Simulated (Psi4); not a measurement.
# HI (hydrogen iodide): M06-L/def2-TZVPPD (core potential)

What is the vertical singlet–triplet gap of HI (hydrogen iodide) at M06-L/def2-TZVPPD (core potential)? 

Program for the calculation: Psi4 1.11.

1 further run of the same task is left out (it didn't finish).

**Experimental background.**

NIST CCCBDB quotes, for the gas: dipole moment 0.45 D.

The results are compared with them further down.

### 1 The system as given

The species is HI (2 atoms), meant as a singlet with charge 0. As SMILES, `I`. Geometry: relaxed at PBE0-D4/def2-TZVP.

Bond lengths: I1–H2 1.610 Å.

### 2 Energy and gradient at M06-L/def2-TZVPPD (core potential)

run.py reads:

```python
import numpy as np
from ase.calculators.psi4 import Psi4
from ase import Atoms

mol = Atoms(['I', 'H'], positions=[
    [-0.683900, 0.245800, -0.346200],
    [0.683900, -0.245800, 0.346200],
])
calc = Psi4(atoms=mol, method='m06-l', basis='def2-TZVPPD', memory='1600MB', num_threads=1, charge=0, multiplicity=1, label='hi')
calc.psi4.set_options({'puream': True, 'e_convergence': 1e-09, 'd_convergence': 1e-08, 'scf_type': 'pk', 'dft_radial_points': 99, 'dft_spherical_points': 590})
mol.calc = calc

forces = mol.get_forces()
print(f'energy: {mol.get_potential_energy():.6f} eV')
print('forces / eV A^-1')
print(np.round(forces, 5))
```

The run is started by

```
python run.py
```

hi.dat, shortened:

```text
[...]
    !!!  WARNING: ECP capability is in beta. Please check occupations closely.  !!!
[...]
  Running in c1 symmetry.
[...]
  Nuclear repulsion =    8.217251164594733
[...]
  Multiplicity = 1
[...]
  Nalpha       = 13
  Nbeta        = 13
[...]
    Number of basis functions: 76
[...]
   @RKS iter   1:  -298.02389156798966   -1.76676e+00   1.35410e-02 ADIIS/DIIS
[...]
   @RKS iter  12:  -298.47763255884939   -6.82121e-13   1.30986e-09 DIIS
[...]
    Orbital Energies [Eh]
    ---------------------
    Doubly Occupied:
       1A     -6.765179     2A     -4.803051     3A     -4.790116
       4A     -4.790116     5A     -1.875526     6A     -1.872022
       7A     -1.872022     8A     -1.861741     9A     -1.861741
      10A     -0.665270    11A     -0.381322    12A     -0.246356
      13A     -0.246356
[...]
  @RKS Final Energy:  -298.47763255884939
   => Energetics <=
    Nuclear Repulsion Energy =              8.2172511645947335
    One-Electron Energy =                -534.6769815806756014
    Two-Electron Energy =                 250.7298793953529810
    DFT Exchange-Correlation Energy =     -22.7477815381215080
    Empirical Dispersion Energy =           0.0000000000000000
    VV10 Nonlocal Energy =                  0.0000000000000000
    Total Energy =                       -298.4776325588493933
[...]
 Multipole Moments:
 ------------------------------------------------------------------------------------
     Multipole            Electronic (a.u.)      Nuclear  (a.u.)        Total (a.u.)
 ------------------------------------------------------------------------------------
 L = 1.  Multiply by 2.5417464519 to convert [e a0] to [Debye]
 Dipole X            :         -1.9361276            2.0552653            0.1191377
 Dipole Y            :          0.6958623           -0.7386814           -0.0428191
 Dipole Z            :         -0.9800956            1.0404048            0.0603092
 Magnitude           :                                                    0.1402300
[...]
  -Total Gradient:
     Atom            X                  Y                   Z
    ------   -----------------  -----------------  -----------------
       1        0.001322338345    -0.000475259596     0.000669386338
       2       -0.001344174303     0.000483107640    -0.000680440015
[...]
```

On the terminal:

```text
energy: -8121.990079 eV
forces / eV A^-1
[[-0.068    0.02444 -0.03442]
 [ 0.06912 -0.02484  0.03499]]
```

It took 7.5 s on 1 thread of Intel Xeon 6975P-C (Granite Rapids), shared host; peak memory 0.85 GiB.

### 3 The triplet

hi.xyz reads:

```xyz
2
HI
I     -0.683900     0.245800    -0.346200
H      0.683900    -0.245800     0.346200
```

hi.py reads:

```python
import psi4

psi4.set_memory(1600000000)
psi4.set_num_threads(1)
psi4.core.set_output_file('run.log', False)

with open('hi.xyz') as f:
    atoms = ''.join(f.readlines()[2:])
molecule = psi4.geometry('0 3\n' + atoms + 'symmetry c1\nno_reorient\nno_com')

psi4.set_options({
    'basis': 'def2-TZVPPD',
    'reference': 'uks',
    'puream': True,
    'e_convergence': 1e-09,
    'd_convergence': 1e-08,
    'scf_type': 'pk',
    'dft_radial_points': 99,
    'dft_spherical_points': 590,
    'maxiter': 100,
})

e_tot, wfn = psi4.gradient('m06-l', molecule=molecule, return_wfn=True)
print('gradient / Eh bohr^-1')
print(e_tot.np.round(6))
print(f'energy = {wfn.energy():.10f} Eh')
for k, v in sorted(psi4.core.scalar_variables().items()):
    print(f'{k:45s} {v:18.10f}')
```

The run is started by

```
python hi.py
```

run.log, shortened:

```text
[...]
    !!!  WARNING: ECP capability is in beta. Please check occupations closely.  !!!
[...]
  Running in c1 symmetry.
[...]
  Nuclear repulsion =    8.217251164594733
[...]
  Multiplicity = 3
[...]
  Nalpha       = 14
  Nbeta        = 12
[...]
    Number of basis functions: 76
[...]
   @UKS iter   1:  -297.93409243078759   -1.67279e+00   1.21548e-02 DIIS/ADIIS
[...]
   @UKS iter  14:  -298.29185664406253   -6.25278e-13   2.93016e-09 DIIS
[...]
   @S^2 Observed:                2.005127819E+00
[...]
  @UKS Final Energy:  -298.29185664406253
   => Energetics <=
    Nuclear Repulsion Energy =              8.2172511645947335
    One-Electron Energy =                -533.3848460499189059
    Two-Electron Energy =                 249.6309272013820930
    DFT Exchange-Correlation Energy =     -22.7551889601204174
    Empirical Dispersion Energy =           0.0000000000000000
    VV10 Nonlocal Energy =                  0.0000000000000000
    Total Energy =                       -298.2918566440625341
[...]
 Multipole Moments:
 ------------------------------------------------------------------------------------
     Multipole            Electronic (a.u.)      Nuclear  (a.u.)        Total (a.u.)
 ------------------------------------------------------------------------------------
 L = 1.  Multiply by 2.5417464519 to convert [e a0] to [Debye]
 Dipole X            :         30.8121002          -31.0172087           -0.2051085
 Dipole Y            :        -11.0741544           11.1478724            0.0737179
 Dipole Z            :         15.5975275          -15.7013564           -0.1038289
 Magnitude           :                                                    0.2414214
[...]
  -Total Gradient:
     Atom            X                  Y                   Z
    ------   -----------------  -----------------  -----------------
       1        0.090138937106    -0.032396769671     0.045629624263
       2       -0.090137356727     0.032396201666    -0.045628824250
[...]
```

On the terminal:

```text
gradient / Eh bohr^-1
[[ 0.090139 -0.032397  0.04563 ]
 [-0.090137  0.032396 -0.045629]]
energy = -298.2918566441 Eh
CURRENT ENERGY                                   -298.2918566441
CURRENT REFERENCE ENERGY                         -298.2918566441
DD SOLVATION ENERGY                                 0.0000000000
DFT FUNCTIONAL TOTAL ENERGY                      -298.2918566441
DFT TOTAL ENERGY                                 -298.2918566441
DFT VV10 ENERGY                                     0.0000000000
DFT XC ENERGY                                     -22.7551889601
GRID ELECTRONS ALPHA                               14.0000000003
GRID ELECTRONS BETA                                12.0000000204
GRID ELECTRONS TOTAL                               26.0000000208
NUCLEAR REPULSION ENERGY                            8.2172511646
ONE-ELECTRON ENERGY                              -533.3848460499
PCM POLARIZATION ENERGY                             0.0000000000
PE ENERGY                                           0.0000000000
SCF ITERATION ENERGY                             -298.2918566441
SCF ITERATIONS                                     14.0000000000
SCF TOTAL ENERGY                                 -298.2918566441
TWO-ELECTRON ENERGY                               249.6309272014
XC GRID RADIAL POINTS                              99.0000000000
XC GRID SPHERICAL POINTS                          590.0000000000
XC GRID TOTAL POINTS                           113183.0000000000
```

It took 11 s on 1 thread of Intel Xeon 6975P-C (Granite Rapids), shared host; peak memory 0.83 GiB.

### 4 Outcome

At M06-L/def2-TZVPPD (core potential):

| quantity | value |
| --- | --- |
| singlet: total energy | -298.47763 Eh |
| singlet: dipole moment | 0.36 D |
| singlet: HOMO energy | -6.70 eV |
| singlet: LUMO energy | -1.18 eV |
| singlet: HOMO–LUMO gap | 5.53 eV |
| singlet: largest force on an atom | 0.081 eV/Å |
| triplet: total energy | -298.29186 Eh |
| triplet: dipole moment | 0.61 D |
| triplet: HOMO energy (highest over α and β) | -2.29 eV |
| triplet: ⟨S²⟩ | 2.005 |
| triplet: largest force on an atom | 5.456 eV/Å |
| vertical energy of the triplet above the singlet | 5.055 eV |

At this shape the triplet lies 5.06 eV (117 kcal/mol) above the singlet. At M06-L/def2-TZVPPD: The measured dipole moment is 0.45 D (NIST CCCBDB); the computed value is 0.09 D (21 %) too low.
